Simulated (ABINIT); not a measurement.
# LaRh3C (Pm-3m) in ABINIT: single point with LDA

Aim: the single point of LaRh3C with LDA.

All numbers are computed with ABINIT 10.8.3 (patched build); they aren't measurements. Logs are shortened: lines on timing, memory, paths and dates and some standing lists are left out, and cuts for length are marked. The log counts tension as positive stress, the text compression.

## 1. Starting point

Symmetry: Pm-3m, No. 221, cubic system. The conventional cell has a = 4.267 Å, b = 4.267 Å, c = 4.267 Å, α = 90.00°, β = 90.00°, γ = 90.00°. La (site symmetry m-3m) has 12 Rh at 3.02 Å as nearest neighbours. Around Rh (site symmetry 4/mmm) lie 2 C at 2.13 Å. Around C (site symmetry m-3m) lie 6 Rh at 2.13 Å.

The cell is a database's computed one.

## 2. Single point, LDA

Input file run.abi:

```
# Pseudopotentials
pp_dirpath "./"
pseudos "La.LDA_PW-JTH.xml, Rh.LDA_PW-JTH.xml, C.LDA_PW-JTH.xml"

# Structure
acell 4.266945 4.266945 4.266945 Angstrom
rprim
     1.0000000000     0.0000000000     0.0000000000
     0.0000000000     1.0000000000     0.0000000000
     0.0000000000     0.0000000000     1.0000000000
ntypat 3
znucl 57 45 6
natom 5
typat 1 2 2 2 3
xred
     0.5000000000     0.5000000000     0.5000000000
     0.0000000000     0.0000000000     0.5000000000
     0.0000000000     0.5000000000     0.0000000000
     0.5000000000     0.0000000000     0.0000000000
     0.0000000000     0.0000000000     0.0000000000

# Plane-wave basis
ecut 15.0
pawecutdg 30.0

# k points
kptopt 1
ngkpt 4 4 4
nshiftk 1
shiftk 0.0 0.0 0.0

# Exchange and correlation
ixc 7

# Bands and occupations
nband 43
occopt 3
tsmear 0.00183747

# SCF cycle
nstep 100
tolvrs 1.0e-9

# Output
iomode 3
prtwf 0
prtden 0
prteig 0
prtebands 0
```

Potentials or basis: JTH PAW LDA v2.0.

On the command line:

```sh
abinit run.abi > log 2>&1
```

run.abo:

```text
.Version 10.8.3 of ABINIT
 Symmetries : space group Pm -3 m (#221); Bravais cP (primitive cubic)
================================================================================
 Values of the parameters that define the memory need of the present run
     intxc =       0    ionmov =       0      iscf =      17    lmnmax =      32
     lnmax =       8     mgfft =      30  mpssoang =       4    mqgrid =    3001
     natom =       5  nloc_mem =       2    nspden =       1   nspinor =       1
    nsppol =       1      nsym =      48    n1xccc =       1    ntypat =       3
    occopt =       3   xclevel =       1
       mpw =        1472          nfft =       27000          nkpt =          10
 PAW method is used; the additional fine FFT grid is defined by:
   mgfftf=        40    nfftf =     64000
================================================================================
================================================================================

--------------------------------------------------------------------------------
------------- Echo of variables that govern the present computation ------------
--------------------------------------------------------------------------------
 -outvars: echo values of preprocessed input variables --------
            acell      8.0633574443E+00  8.0633574443E+00  8.0633574443E+00 Bohr
              amu      1.38905500E+02  1.02905500E+02  1.20110000E+01
             ecut      1.50000000E+01 Hartree
              ixc           7
         kptrlatt        4    0    0      0    4    0      0    0    4
          kptrlen      3.22534298E+01
            natom           5
            nband          43
            ngfft          30      30      30
          ngfftdg          40      40      40
             nkpt          10
            nstep         100
             nsym          48
           ntypat           3
           occopt           3
        pawecutdg      3.00000000E+01 Hartree
           prtden           0
        prtebands           0
           prteig           0
            prtwf           0
          spgroup         221
           tolvrs      1.00000000E-09
           tsmear      1.83747000E-03 Hartree
            typat      1  2  2  2  3
           useylm           1
           xangst      2.1334725000E+00  2.1334725000E+00  2.1334725000E+00
                       0.0000000000E+00  0.0000000000E+00  2.1334725000E+00
                       0.0000000000E+00  2.1334725000E+00  0.0000000000E+00
                       2.1334725000E+00  0.0000000000E+00  0.0000000000E+00
                       0.0000000000E+00  0.0000000000E+00  0.0000000000E+00
[... 193 lines left out ...]
 frms,max,avg= 0.0000000E+00 0.0000000E+00   0.000E+00  0.000E+00  0.000E+00 e/A
 length scales=  8.063357444312  8.063357444312  8.063357444312 bohr
              =  4.266945000000  4.266945000000  4.266945000000 angstroms
 Fermi (or HOMO) energy (hartree) =   0.41335   Average Vxc (hartree)=  -0.46317
 Eigenvalues (hartree) for nkpt=  10  k points:
 kpt#   1, nband= 43, wtk=  0.01563, kpt=  0.0000  0.0000  0.0000 (reduced coord)
  -2.46350   -2.46253   -2.46253   -1.29930   -1.29930   -1.29930   -1.28072   -1.28072
  -1.28072   -1.28032   -1.28032   -1.28032   -0.75770   -0.16028   -0.16028   -0.16028
  -0.06473    0.23459    0.24022    0.24022    0.24471    0.24471    0.24471    0.31019
   0.31019    0.31019    0.33094    0.33094    0.33094    0.35106    0.35106    0.40387
   0.40387    0.40387    0.40450    0.51360    0.51360    0.51360    0.52286    0.52288
   0.52288    0.53098    0.53098
      occupation numbers for kpt#   1
   2.00000    2.00000    2.00000    2.00000    2.00000    2.00000    2.00000    2.00000
   2.00000    2.00000    2.00000    2.00000    2.00000    2.00000    2.00000    2.00000
   2.00000    2.00000    2.00000    2.00000    2.00000    2.00000    2.00000    2.00000
   2.00000    2.00000    2.00000    2.00000    2.00000    2.00000    2.00000    1.98859
   1.98859    1.98859    1.98392    0.00000    0.00000    0.00000    0.00000    0.00000
   0.00000    0.00000    0.00000
 prteigrs : prtvol=0 or 1, do not print more k-points.

--- !EnergyTerms
iteration_state     : {dtset: 1, }
comment             : Components of total free energy in Hartree
kinetic             :  5.83749280787526E+01
hartree             :  8.04930761867479E+01
xc                  : -2.78065681182386E+01
Ewald energy        : -2.86607591266337E+02
psp_core            :  1.67246838005121E+01
local_psp           : -2.76654532870882E+02
PAW spherical_terms :  6.24514250654817E+01
internal            : -3.73024579123963E+02
'-kT*entropy'       : -5.11097862557794E-04
total_energy        : -3.73025090221826E+02
total_energy_eV     : -1.01505298094680E+04
...

--- !EnergyTermsDC
iteration_state     : {dtset: 1, }
comment             : '"Double-counting" decomposition of free energy'
band_energy         : -3.07945865027197E+01
Ewald energy        : -2.86607591266337E+02
psp_core            :  1.67246838005121E+01
xc_dc               : -7.76571819187490E+01
PAW spherical_terms :  5.31010003274828E+00
internal            : -3.73024575854545E+02
'-kT*entropy'       : -5.11097862557794E-04
total_energy_dc     : -3.73025086952408E+02
total_energy_dc_eV  : -1.01505297205026E+04
...

--- !EnergyTermsWithPAWCore
iteration_state     : {dtset: 1, }
comment             : 'Components of total free energy, including PAW core contributions'
Total energy        : -2.28644126112765E+04
Total energy DC     : -2.28644126080071E+04
Total energy (eV)   : -6.22172362852924E+05
Total energy DC (eV): -6.22172362763959E+05
...

 Cartesian components of stress tensor (hartree/bohr^3)
  sigma(1 1)=  4.46513020E-04  sigma(3 2)=  0.00000000E+00
  sigma(2 2)=  4.46513020E-04  sigma(3 1)=  0.00000000E+00
  sigma(3 3)=  4.46513020E-04  sigma(2 1)=  0.00000000E+00

-Cartesian components of stress tensor (GPa)         [Pressure= -1.3137E+01 GPa]
- sigma(1 1)=  1.31368666E+01  sigma(3 2)=  0.00000000E+00
- sigma(2 2)=  1.31368666E+01  sigma(3 1)=  0.00000000E+00
- sigma(3 3)=  1.31368666E+01  sigma(2 1)=  0.00000000E+00

== END DATASET(S) ==============================================================
================================================================================

 -outvars: echo values of variables after computation  --------
            acell      8.0633574443E+00  8.0633574443E+00  8.0633574443E+00 Bohr
           etotal     -3.7302508695E+02
            fcart     -0.0000000000E+00 -0.0000000000E+00 -0.0000000000E+00
                      -0.0000000000E+00 -0.0000000000E+00 -0.0000000000E+00
                      -0.0000000000E+00 -0.0000000000E+00 -0.0000000000E+00
                      -0.0000000000E+00 -0.0000000000E+00 -0.0000000000E+00
                      -0.0000000000E+00 -0.0000000000E+00 -0.0000000000E+00
           strten      4.4651301952E-04  4.4651301952E-04  4.4651301952E-04
                       0.0000000000E+00  0.0000000000E+00  0.0000000000E+00
           xangst      2.1334725000E+00  2.1334725000E+00  2.1334725000E+00
                       0.0000000000E+00  0.0000000000E+00  2.1334725000E+00
                       0.0000000000E+00  2.1334725000E+00  0.0000000000E+00
                       2.1334725000E+00  0.0000000000E+00  0.0000000000E+00
                       0.0000000000E+00  0.0000000000E+00  0.0000000000E+00
             xred      5.0000000000E-01  5.0000000000E-01  5.0000000000E-01
                       0.0000000000E+00  0.0000000000E+00  5.0000000000E-01
                       0.0000000000E+00  5.0000000000E-01  0.0000000000E+00
                       5.0000000000E-01  0.0000000000E+00  0.0000000000E+00
                       0.0000000000E+00  0.0000000000E+00  0.0000000000E+00
 Calculation completed.
```

Run time: 33 s. Hardware: 1 thread of Arm Neoverse V2, shared host; peak memory 0.1 GiB.

What came out:

| Quantity | Value |
| --- | --- |
| Free energy | -10150.5297 eV |
| Band gap on the k mesh | none (metal or under the smearing width) |
| Valence electrons inside the program's atomic spheres | La 8.06; Rh 14.92; C 2.29 |

Levels at points of the mesh, in eV from the Fermi level:
```
           k point  band 29  band 30  band 31  band 32  band 33  band 34  band 35  band 36  band 37  band 38
(0.00, 0.00, 0.00)    -2.24    -1.69    -1.69    -0.26    -0.26    -0.26    -0.24     2.73     2.73     2.73
(0.50, 0.00, 0.00)    -1.55    -1.55    -1.54    -1.20    -0.26     0.30     0.30     2.34     2.34     2.73
(0.50, 0.50, 0.00)    -2.05    -1.81    -1.56    -1.54    -0.96     0.88     0.88     1.32     2.05     2.72
(0.50, 0.50, 0.50)    -1.76    -0.40    -0.40    -0.40     1.25     1.25     1.25     2.16     2.16     2.16
```

Caveat: the k mesh is coarse (spacing up to 0.37 Å⁻¹), so the values aren't converged; the cutoff is too short for stress, so the log's stress isn't used.
